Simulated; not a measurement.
# AlGaHO (doublet): wB97M-V, B2PLYP, RPA-PBE over vertical spin and charge gaps and displaced geometries, cc-pVDZ

Aim: run AlGaHO (doublet) with these functionals over vertical spin and charge gaps and displaced geometries, and hold them against the top wave-function level at the same points.

Computed with an electronic-structure code, Gaussian basis. Level: cc-pVDZ, all electrons in the functionals, frozen cores in the correlation of double hybrids and RPA.

The runs, in order: wB97M-V, B2PLYP, RPA-PBE, at charge 0, doublet; charge 0, quartet; charge 1, singlet; charge 1, triplet; displaced geometry v1; displaced geometry v2.

23 further runs of the same task are left out: 3 for a known fault of the program, 8 that didn't finish, 12 set aside as unsound or not needed.

## (1) The geometry

The geometry is a PBE0/def2-TZVP stationary point (not a proven minimum). No spin-orbit coupling is included. The filled d shell of Ga may be among the frozen orbitals whatever the setting's name suggests; the logs give the count.

4 atoms, charge 0, spin multiplicity 2.

Atoms are counted from 1 here; the program's logs count them from 0.

Bond lengths: Al1–Ga2 2.683 Å, Ga2–O3 1.754 Å, O3–H4 0.952 Å. Angles: Al1–Ga2–O3 180.0°, Ga2–O3–H4 180.0°.

No dispersion term is added; wB97M-V holds VV10 nonlocal correlation.

The geometry shown and the zero of energy belong to the point charge 0, doublet. The yardstick, UCCSDT(Q), and other wave-function levels (R restricted, U unrestricted, valence and pair active spaces) come from earlier runs.

## (2) wB97M-V, charge 0, doublet

File in.yaml:

```yaml
crystal:
  periodic: [false, false, false]
  atoms:
    - {symbol: Al, position_ang: [0.000000, 0.000000, -3.127100]}
    - {symbol: Ga, position_ang: [0.000000, 0.000000, -0.444100]}
    - {symbol: O, position_ang: [0.000000, 0.000000, 1.309800]}
    - {symbol: H, position_ang: [0.000000, 0.000000, 2.261400]}
basis:
  gaussian: {orbitals: cc-pVDZ}
magnetization: {spin_polarized: true, initial_magnetization: 1}
hamiltonian: {xc: {name: wB97M-V}}
output: {forces: true, orbitals: {seedname: orbitals}}
```

Run with:

```console
dft run in.yaml --threads 1 --pin off --events-out ev --progress --plain --max-ram 2393MiB
```

Standard output, cut to the lines that bear on the results:

```text
Functional definition: wB97M-V
  name "wB97M-V"
  cite "Mardirossian & Head-Gordon, J. Chem. Phys. 144, 214110 (2016) doi:10.1063/1.4952647"
  cite "Becke, J. Chem. Phys. 107, 8554 (1997) doi:10.1063/1.475007"
  cite "Vydrov & Van Voorhis, J. Chem. Phys. 133, 244103 (2010) doi:10.1063/1.3521275"
  # Of w^i u^j: cxij and so on, Table III.
[...]
  gx(w, u) = 1 - cx + cx01*u + cx10*w
  gss(w, u) = css00 + css04*u^4 + css10*w + css20*w^2 + css43*w^4*u^3
  gos(w, u) = cos00 + cos10*w + (cos20 + cos21*u)*w^2 + (cos60 + cos61*u)*w^6
[...]
      + integral(e_c_pw_mod_opposite_spin*gos(b97_w_opposite, b97_u_opposite)) + vv10(b, c)
677 factors; integrals over basis functions are off by at most 1.4e-3 eV
190 factors; integrals over basis functions are off by at most 1.5e-5 eV
[...]
mean field -61032.83797323 eV, -2242.9154259726 hartree, gradient 3.6e-5 eV, S^2 0.750882; 0 other end points of the search recorded, 0 dependent functions left out
[...]
reference -61032.83801188 eV, -2242.9154273932 hartree; 27, 26 occupied and 37, 38 virtual orbitals, 677 factors
Total energy: -61032.83801188 eV, -2242.9154273932 hartree
Atom 0 at     0.000000     0.000000    -3.127100 Å, force    -0.000000     0.000000    -0.130716 eV/Å
Atom 1 at     0.000000     0.000000    -0.444100 Å, force     0.000000    -0.000000    -0.147389 eV/Å
Atom 2 at     0.000000     0.000000     1.309800 Å, force     0.000000    -0.000000     0.031562 eV/Å
Atom 3 at     0.000000     0.000000     2.261400 Å, force    -0.000000     0.000000     0.246543 eV/Å
Dipole moment:     0.000000    -0.000000     0.247277 e Å
```

Wall time 18 s (1 thread of Arm Neoverse V2, shared host); peak memory 0.29 GiB.

From the report: ⟨S²⟩ of the determinant 0.751 (pure doublet: 0.75).

## (3) wB97M-V, charge 0, quartet

Edit in.yaml of step 2 so:

```diff
@@ -9,4 +9,4 @@
   gaussian: {orbitals: cc-pVDZ}
-magnetization: {spin_polarized: true, initial_magnetization: 1}
+magnetization: {spin_polarized: true, initial_magnetization: 3}
 hamiltonian: {xc: {name: wB97M-V}}
-output: {forces: true, orbitals: {seedname: orbitals}}
+output: {orbitals: {seedname: orbitals}}
```

The command is unchanged.

Standard output, cut to the lines that bear on the results:

```text
Functional definition: wB97M-V
  name "wB97M-V"
  cite "Mardirossian & Head-Gordon, J. Chem. Phys. 144, 214110 (2016) doi:10.1063/1.4952647"
  cite "Becke, J. Chem. Phys. 107, 8554 (1997) doi:10.1063/1.475007"
  cite "Vydrov & Van Voorhis, J. Chem. Phys. 133, 244103 (2010) doi:10.1063/1.3521275"
  # Of w^i u^j: cxij and so on, Table III.
[...]
  gx(w, u) = 1 - cx + cx01*u + cx10*w
  gss(w, u) = css00 + css04*u^4 + css10*w + css20*w^2 + css43*w^4*u^3
  gos(w, u) = cos00 + cos10*w + (cos20 + cos21*u)*w^2 + (cos60 + cos61*u)*w^6
[...]
      + integral(e_c_pw_mod_opposite_spin*gos(b97_w_opposite, b97_u_opposite)) + vv10(b, c)
677 factors; integrals over basis functions are off by at most 1.4e-3 eV
190 factors; integrals over basis functions are off by at most 1.5e-5 eV
[...]
mean field -61030.53885170 eV, -2242.8309348150 hartree, gradient 7.4e-5 eV, S^2 3.753681; 2 other end points of the search recorded, 0 dependent functions left out
reference -61030.53888902 eV, -2242.8309361864 hartree; 28, 25 occupied and 36, 39 virtual orbitals, 677 factors
Total energy: -61030.53888902 eV, -2242.8309361864 hartree
```

It took 19 s on 1 thread of Arm Neoverse V2, shared host; peak memory 0.29 GiB.

From the report: ⟨S²⟩ of the determinant 3.754 (pure quartet: 3.75).

From charge 0, doublet: +221.8 kJ/mol.

## (4) wB97M-V, charge 1, singlet

Edit in.yaml of step 3 so:

```diff
@@ -9,4 +9,4 @@
   gaussian: {orbitals: cc-pVDZ}
-magnetization: {spin_polarized: true, initial_magnetization: 3}
+total_charge: 1
 hamiltonian: {xc: {name: wB97M-V}}
-output: {orbitals: {seedname: orbitals}}
+output: {forces: true, orbitals: {seedname: orbitals}}
```

Same command.

Standard output, cut to the lines that bear on the results:

```text
Functional definition: wB97M-V
  name "wB97M-V"
  cite "Mardirossian & Head-Gordon, J. Chem. Phys. 144, 214110 (2016) doi:10.1063/1.4952647"
  cite "Becke, J. Chem. Phys. 107, 8554 (1997) doi:10.1063/1.475007"
  cite "Vydrov & Van Voorhis, J. Chem. Phys. 133, 244103 (2010) doi:10.1063/1.3521275"
  # Of w^i u^j: cxij and so on, Table III.
[...]
  gx(w, u) = 1 - cx + cx01*u + cx10*w
  gss(w, u) = css00 + css04*u^4 + css10*w + css20*w^2 + css43*w^4*u^3
  gos(w, u) = cos00 + cos10*w + (cos20 + cos21*u)*w^2 + (cos60 + cos61*u)*w^6
[...]
      + integral(e_c_pw_mod_opposite_spin*gos(b97_w_opposite, b97_u_opposite)) + vv10(b, c)
677 factors; integrals over basis functions are off by at most 1.4e-3 eV
190 factors; integrals over basis functions are off by at most 1.5e-5 eV
[...]
mean field -61027.22867998 eV, -2242.7092882481 hartree, gradient 3.6e-6 eV, S^2 0.000000; 0 other end points of the search recorded, 0 dependent functions left out
[...]
reference -61027.22872397 eV, -2242.7092898645 hartree; 26, 26 occupied and 38, 38 virtual orbitals, 677 factors
Total energy: -61027.22872397 eV, -2242.7092898645 hartree
Atom 0 at     0.000000     0.000000    -3.127100 Å, force    -0.000000     0.000000    -1.235562 eV/Å
Atom 1 at     0.000000     0.000000    -0.444100 Å, force     0.000000    -0.000000     2.392034 eV/Å
Atom 2 at     0.000000     0.000000     1.309800 Å, force     0.000000    -0.000000    -1.658161 eV/Å
Atom 3 at     0.000000     0.000000     2.261400 Å, force    -0.000000     0.000000     0.501689 eV/Å
Dipole moment:     0.000000     0.000000    -1.036090 e Å
```

Run time: 8.5 s. Hardware: 1 thread of Arm Neoverse V2, shared host.

From charge 0, doublet: +541.2 kJ/mol.

## (5) wB97M-V, charge 1, triplet

Edit in.yaml of step 4 so:

```diff
@@ -10,2 +10,3 @@
 total_charge: 1
+magnetization: {spin_polarized: true, initial_magnetization: 2}
 hamiltonian: {xc: {name: wB97M-V}}
```

Same command.

Standard output, cut to the lines that bear on the results:

```text
Functional definition: wB97M-V
  name "wB97M-V"
  cite "Mardirossian & Head-Gordon, J. Chem. Phys. 144, 214110 (2016) doi:10.1063/1.4952647"
  cite "Becke, J. Chem. Phys. 107, 8554 (1997) doi:10.1063/1.475007"
  cite "Vydrov & Van Voorhis, J. Chem. Phys. 133, 244103 (2010) doi:10.1063/1.3521275"
  # Of w^i u^j: cxij and so on, Table III.
[...]
  gx(w, u) = 1 - cx + cx01*u + cx10*w
  gss(w, u) = css00 + css04*u^4 + css10*w + css20*w^2 + css43*w^4*u^3
  gos(w, u) = cos00 + cos10*w + (cos20 + cos21*u)*w^2 + (cos60 + cos61*u)*w^6
[...]
      + integral(e_c_pw_mod_opposite_spin*gos(b97_w_opposite, b97_u_opposite)) + vv10(b, c)
677 factors; integrals over basis functions are off by at most 1.4e-3 eV
190 factors; integrals over basis functions are off by at most 1.5e-5 eV
[...]
mean field -61024.44672689 eV, -2242.6070533576 hartree, gradient 6.0e-5 eV, S^2 2.005180; 0 other end points of the search recorded, 0 dependent functions left out
[...]
reference -61024.44676766 eV, -2242.6070548558 hartree; 27, 25 occupied and 37, 39 virtual orbitals, 677 factors
Total energy: -61024.44676766 eV, -2242.6070548558 hartree
Atom 0 at     0.000000     0.000000    -3.127100 Å, force     0.000000     0.000000     1.164859 eV/Å
Atom 1 at     0.000000     0.000000    -0.444100 Å, force     0.000000     0.000000     0.726624 eV/Å
Atom 2 at     0.000000     0.000000     1.309800 Å, force     0.000000    -0.000000    -2.401020 eV/Å
Atom 3 at     0.000000     0.000000     2.261400 Å, force    -0.000000     0.000000     0.509536 eV/Å
Dipole moment:     0.000000     0.000000    -0.938316 e Å
```

Run time: 25 s. Hardware: 1 thread of Arm Neoverse V2, shared host; peak memory 0.29 GiB.

From the report: ⟨S²⟩ of the determinant 2.005 (pure triplet: 2.00).

From charge 0, doublet: +809.6 kJ/mol.

## (6) wB97M-V, displaced geometry v1

File in.yaml:

```yaml
crystal:
  periodic: [false, false, false]
  atoms:
    - {symbol: Al, position_ang: [0.002337, -0.001845, -3.104879]}
    - {symbol: Ga, position_ang: [0.001504, -0.017987, -0.433032]}
    - {symbol: O, position_ang: [0.049468, 0.041323, 1.278255]}
    - {symbol: H, position_ang: [-0.053309, -0.021491, 2.259657]}
basis:
  gaussian: {orbitals: cc-pVDZ}
magnetization: {spin_polarized: true, initial_magnetization: 1}
hamiltonian: {xc: {name: wB97M-V}}
output: {forces: true, orbitals: {seedname: orbitals}}
```

The command is unchanged.

Standard output, cut to the lines that bear on the results:

```text
Functional definition: wB97M-V
  name "wB97M-V"
  cite "Mardirossian & Head-Gordon, J. Chem. Phys. 144, 214110 (2016) doi:10.1063/1.4952647"
  cite "Becke, J. Chem. Phys. 107, 8554 (1997) doi:10.1063/1.475007"
  cite "Vydrov & Van Voorhis, J. Chem. Phys. 133, 244103 (2010) doi:10.1063/1.3521275"
  # Of w^i u^j: cxij and so on, Table III.
[...]
  gx(w, u) = 1 - cx + cx01*u + cx10*w
  gss(w, u) = css00 + css04*u^4 + css10*w + css20*w^2 + css43*w^4*u^3
  gos(w, u) = cos00 + cos10*w + (cos20 + cos21*u)*w^2 + (cos60 + cos61*u)*w^6
[...]
      + integral(e_c_pw_mod_opposite_spin*gos(b97_w_opposite, b97_u_opposite)) + vv10(b, c)
677 factors; integrals over basis functions are off by at most 1.3e-3 eV
190 factors; integrals over basis functions are off by at most 1.5e-5 eV
[...]
mean field -61032.77984297 eV, -2242.9132897251 hartree, gradient 2.5e-9 eV, S^2 0.750880; 2 other end points of the search recorded, 0 dependent functions left out
[...]
reference -61032.77988159 eV, -2242.9132911444 hartree; 27, 26 occupied and 37, 38 virtual orbitals, 677 factors
Total energy: -61032.77988159 eV, -2242.9132911444 hartree
Atom 0 at     0.002337    -0.001845    -3.104879 Å, force    -0.004060    -0.003659    -0.143513 eV/Å
Atom 1 at     0.001504    -0.017987    -0.433032 Å, force    -0.076263    -0.075031    -1.429574 eV/Å
Atom 2 at     0.049468     0.041323     1.278255 Å, force    -0.014481     0.029770     3.188355 eV/Å
Atom 3 at    -0.053309    -0.021491     2.259657 Å, force     0.094804     0.048919    -1.615269 eV/Å
Dipole moment:    -0.046037    -0.034359     0.335233 e Å
```

It took 83 s on 1 thread of Arm Neoverse V2, shared host; peak memory 0.32 GiB.

From the report: ⟨S²⟩ of the determinant 0.751 (pure doublet: 0.75).

From charge 0, doublet: +5.6 kJ/mol.

## (7) wB97M-V, displaced geometry v2

File in.yaml:

```yaml
crystal:
  periodic: [false, false, false]
  atoms:
    - {symbol: Al, position_ang: [0.064568, 0.023749, -3.136259]}
    - {symbol: Ga, position_ang: [-0.100306, 0.032123, -0.441665]}
    - {symbol: O, position_ang: [-0.023685, -0.000301, 1.304055]}
    - {symbol: H, position_ang: [0.059423, -0.055571, 2.273869]}
basis:
  gaussian: {orbitals: cc-pVDZ}
magnetization: {spin_polarized: true, initial_magnetization: 1}
hamiltonian: {xc: {name: wB97M-V}}
output: {orbitals: {seedname: orbitals}}
```

Launched as before.

Standard output, cut to the lines that bear on the results:

```text
Functional definition: wB97M-V
  name "wB97M-V"
  cite "Mardirossian & Head-Gordon, J. Chem. Phys. 144, 214110 (2016) doi:10.1063/1.4952647"
  cite "Becke, J. Chem. Phys. 107, 8554 (1997) doi:10.1063/1.475007"
  cite "Vydrov & Van Voorhis, J. Chem. Phys. 133, 244103 (2010) doi:10.1063/1.3521275"
  # Of w^i u^j: cxij and so on, Table III.
[...]
  gx(w, u) = 1 - cx + cx01*u + cx10*w
  gss(w, u) = css00 + css04*u^4 + css10*w + css20*w^2 + css43*w^4*u^3
  gos(w, u) = cos00 + cos10*w + (cos20 + cos21*u)*w^2 + (cos60 + cos61*u)*w^6
[...]
      + integral(e_c_pw_mod_opposite_spin*gos(b97_w_opposite, b97_u_opposite)) + vv10(b, c)
677 factors; integrals over basis functions are off by at most 1.4e-3 eV
190 factors; integrals over basis functions are off by at most 1.5e-5 eV
[...]
mean field -61032.82859765 eV, -2242.9150814266 hartree, gradient 9.9e-6 eV, S^2 0.750917; 2 other end points of the search recorded, 0 dependent functions left out
reference -61032.82863639 eV, -2242.9150828504 hartree; 27, 26 occupied and 37, 38 virtual orbitals, 677 factors
Total energy: -61032.82863639 eV, -2242.9150828504 hartree
```

Run time: 1.8 min. Hardware: 1 thread of Arm Neoverse V2, shared host; peak memory 0.31 GiB.

From the report: ⟨S²⟩ of the determinant 0.751 (pure doublet: 0.75).

From charge 0, doublet: +0.9 kJ/mol.

## (8) B2PLYP, charge 0, doublet

File in.yaml:

```yaml
crystal:
  periodic: [false, false, false]
  atoms:
    - {symbol: Al, position_ang: [0.000000, 0.000000, -3.127100]}
    - {symbol: Ga, position_ang: [0.000000, 0.000000, -0.444100]}
    - {symbol: O, position_ang: [0.000000, 0.000000, 1.309800]}
    - {symbol: H, position_ang: [0.000000, 0.000000, 2.261400]}
basis:
  gaussian: {orbitals: cc-pVDZ}
magnetization: {spin_polarized: true, initial_magnetization: 1}
hamiltonian: {xc: {name: B2PLYP}}
correlation: {electrons: outside_noble_gas}
```

The command is unchanged.

Standard output, cut to the lines that bear on the results:

```text
Functional definition: B2PLYP
  name "B2PLYP"
  cite "Grimme, J. Chem. Phys. 124, 034108 (2006) doi:10.1063/1.2148954"
  cite "Becke, Phys. Rev. A 38, 3098 (1988) doi:10.1103/PhysRevA.38.3098"
  cite "Lee, Yang & Parr, Phys. Rev. B 37, 785 (1988) doi:10.1103/PhysRevB.37.785"
[...]
677 factors; integrals over basis functions are off by at most 1.4e-3 eV
[...]
mean field -61017.75163405 eV, -2242.3610132340 hartree, gradient 2.3e-6 eV, S^2 0.756831; 2 other end points of the search recorded, 0 dependent functions left out
20 core orbitals not correlated, not the lowest: weight in the atoms' cores, before any rotation towards them, 0.849 or more for the frozen orbitals, at most 0.141 for the correlated occupied ones
reference -61017.75176390 eV, -2242.3610180055 hartree; 7, 6 occupied and 37, 38 virtual orbitals, 677 factors
second order -9.58921030 eV of doubles, -0.00000000 eV of singles
Total energy: -61020.34085068 eV, -2242.4561651898 hartree
```

It took 6 s on 1 thread of Arm Neoverse V2, shared host.

From the report: ⟨S²⟩ of the determinant 0.757 (pure doublet: 0.75).

## (9) B2PLYP, charge 0, quartet

Edit in.yaml of step 8 so:

```diff
@@ -9,3 +9,3 @@
   gaussian: {orbitals: cc-pVDZ}
-magnetization: {spin_polarized: true, initial_magnetization: 1}
+magnetization: {spin_polarized: true, initial_magnetization: 3}
 hamiltonian: {xc: {name: B2PLYP}}
```

The command is unchanged.

Standard output, cut to the lines that bear on the results:

```text
Functional definition: B2PLYP
  name "B2PLYP"
  cite "Grimme, J. Chem. Phys. 124, 034108 (2006) doi:10.1063/1.2148954"
  cite "Becke, Phys. Rev. A 38, 3098 (1988) doi:10.1103/PhysRevA.38.3098"
  cite "Lee, Yang & Parr, Phys. Rev. B 37, 785 (1988) doi:10.1103/PhysRevB.37.785"
[...]
677 factors; integrals over basis functions are off by at most 1.4e-3 eV
[...]
mean field -61015.85454674 eV, -2242.2912965610 hartree, gradient 5.5e-6 eV, S^2 3.754872; 4 other end points of the search recorded, 0 dependent functions left out
20 core orbitals not correlated, not the lowest: weight in the atoms' cores, before any rotation towards them, 0.818 or more for the frozen orbitals, at most 0.171 for the correlated occupied ones
reference -61015.85467479 eV, -2242.2913012668 hartree; 8, 5 occupied and 36, 39 virtual orbitals, 677 factors
second order -9.17450582 eV of doubles, -0.00000000 eV of singles
Total energy: -61018.33179136 eV, -2242.3823336218 hartree
```

Run time: 8 s. Hardware: 1 thread of Arm Neoverse V2, shared host.

From the report: ⟨S²⟩ of the determinant 3.755 (pure quartet: 3.75).

From charge 0, doublet: +193.8 kJ/mol.

## (10) B2PLYP, charge 1, singlet

Edit in.yaml of step 9 so:

```diff
@@ -9,3 +9,3 @@
   gaussian: {orbitals: cc-pVDZ}
-magnetization: {spin_polarized: true, initial_magnetization: 3}
+total_charge: 1
 hamiltonian: {xc: {name: B2PLYP}}
```

The command is unchanged.

Standard output, cut to the lines that bear on the results:

```text
Functional definition: B2PLYP
  name "B2PLYP"
  cite "Grimme, J. Chem. Phys. 124, 034108 (2006) doi:10.1063/1.2148954"
  cite "Becke, Phys. Rev. A 38, 3098 (1988) doi:10.1103/PhysRevA.38.3098"
  cite "Lee, Yang & Parr, Phys. Rev. B 37, 785 (1988) doi:10.1103/PhysRevB.37.785"
[...]
677 factors; integrals over basis functions are off by at most 1.4e-3 eV
[...]
mean field -61012.11983541 eV, -2242.1540484512 hartree, gradient 2.5e-6 eV, S^2 0.000000; 0 other end points of the search recorded, 0 dependent functions left out
20 core orbitals not correlated, not the lowest: weight in the atoms' cores, before any rotation towards them, 0.740 or more for the frozen orbitals, at most 0.251 for the correlated occupied ones
reference -61012.11997409 eV, -2242.1540535475 hartree; 6, 6 occupied and 38, 38 virtual orbitals, 677 factors
second order -9.34719599 eV of doubles, -0.00000000 eV of singles
Total energy: -61014.64371701 eV, -2242.2467993891 hartree
```

It took 2.7 s on 1 thread of Arm Neoverse V2, shared host.

From charge 0, doublet: +549.7 kJ/mol.

## (11) B2PLYP, charge 1, triplet

Edit in.yaml of step 10 so:

```diff
@@ -10,2 +10,3 @@
 total_charge: 1
+magnetization: {spin_polarized: true, initial_magnetization: 2}
 hamiltonian: {xc: {name: B2PLYP}}
```

The command is unchanged.

Standard output, cut to the lines that bear on the results:

```text
Functional definition: B2PLYP
  name "B2PLYP"
  cite "Grimme, J. Chem. Phys. 124, 034108 (2006) doi:10.1063/1.2148954"
  cite "Becke, Phys. Rev. A 38, 3098 (1988) doi:10.1103/PhysRevA.38.3098"
  cite "Lee, Yang & Parr, Phys. Rev. B 37, 785 (1988) doi:10.1103/PhysRevB.37.785"
[...]
677 factors; integrals over basis functions are off by at most 1.4e-3 eV
[...]
mean field -61009.85047946 eV, -2242.0706511584 hartree, gradient 5.6e-6 eV, S^2 2.008850; 0 other end points of the search recorded, 0 dependent functions left out
20 core orbitals not correlated, not the lowest: weight in the atoms' cores, before any rotation towards them, 0.657 or more for the frozen orbitals, at most 0.335 for the correlated occupied ones
reference -61009.85061496 eV, -2242.0706561379 hartree; 7, 5 occupied and 37, 39 virtual orbitals, 677 factors
second order -8.77681935 eV of doubles, -0.00000000 eV of singles
Total energy: -61012.22035619 eV, -2242.1577425216 hartree
```

Wall time 4.5 s (1 thread of Arm Neoverse V2, shared host).

From the report: ⟨S²⟩ of the determinant 2.009 (pure triplet: 2.00).

From charge 0, doublet: +783.5 kJ/mol.

## (12) B2PLYP, displaced geometry v1

File in.yaml:

```yaml
crystal:
  periodic: [false, false, false]
  atoms:
    - {symbol: Al, position_ang: [0.002337, -0.001845, -3.104879]}
    - {symbol: Ga, position_ang: [0.001504, -0.017987, -0.433032]}
    - {symbol: O, position_ang: [0.049468, 0.041323, 1.278255]}
    - {symbol: H, position_ang: [-0.053309, -0.021491, 2.259657]}
basis:
  gaussian: {orbitals: cc-pVDZ}
magnetization: {spin_polarized: true, initial_magnetization: 1}
hamiltonian: {xc: {name: B2PLYP}}
correlation: {electrons: outside_noble_gas}
```

The command is unchanged.

Standard output, cut to the lines that bear on the results:

```text
Functional definition: B2PLYP
  name "B2PLYP"
  cite "Grimme, J. Chem. Phys. 124, 034108 (2006) doi:10.1063/1.2148954"
  cite "Becke, Phys. Rev. A 38, 3098 (1988) doi:10.1103/PhysRevA.38.3098"
  cite "Lee, Yang & Parr, Phys. Rev. B 37, 785 (1988) doi:10.1103/PhysRevB.37.785"
[...]
677 factors; integrals over basis functions are off by at most 1.3e-3 eV
[...]
mean field -61017.67840683 eV, -2242.3583221831 hartree, gradient 1.2e-9 eV, S^2 0.756810; 6 other end points of the search recorded, 0 dependent functions left out
20 core orbitals not correlated, not the lowest: weight in the atoms' cores, before any rotation towards them, 0.827 or more for the frozen orbitals, at most 0.161 for the correlated occupied ones
reference -61017.67853694 eV, -2242.3583269644 hartree; 7, 6 occupied and 37, 38 virtual orbitals, 677 factors
second order -9.61544205 eV of doubles, -0.00000000 eV of singles
Total energy: -61020.27470629 eV, -2242.4537344284 hartree
```

Wall time 23 s (1 thread of Arm Neoverse V2, shared host).

From the report: ⟨S²⟩ of the determinant 0.757 (pure doublet: 0.75).

From charge 0, doublet: +6.4 kJ/mol.

[end of part 1 of 2]
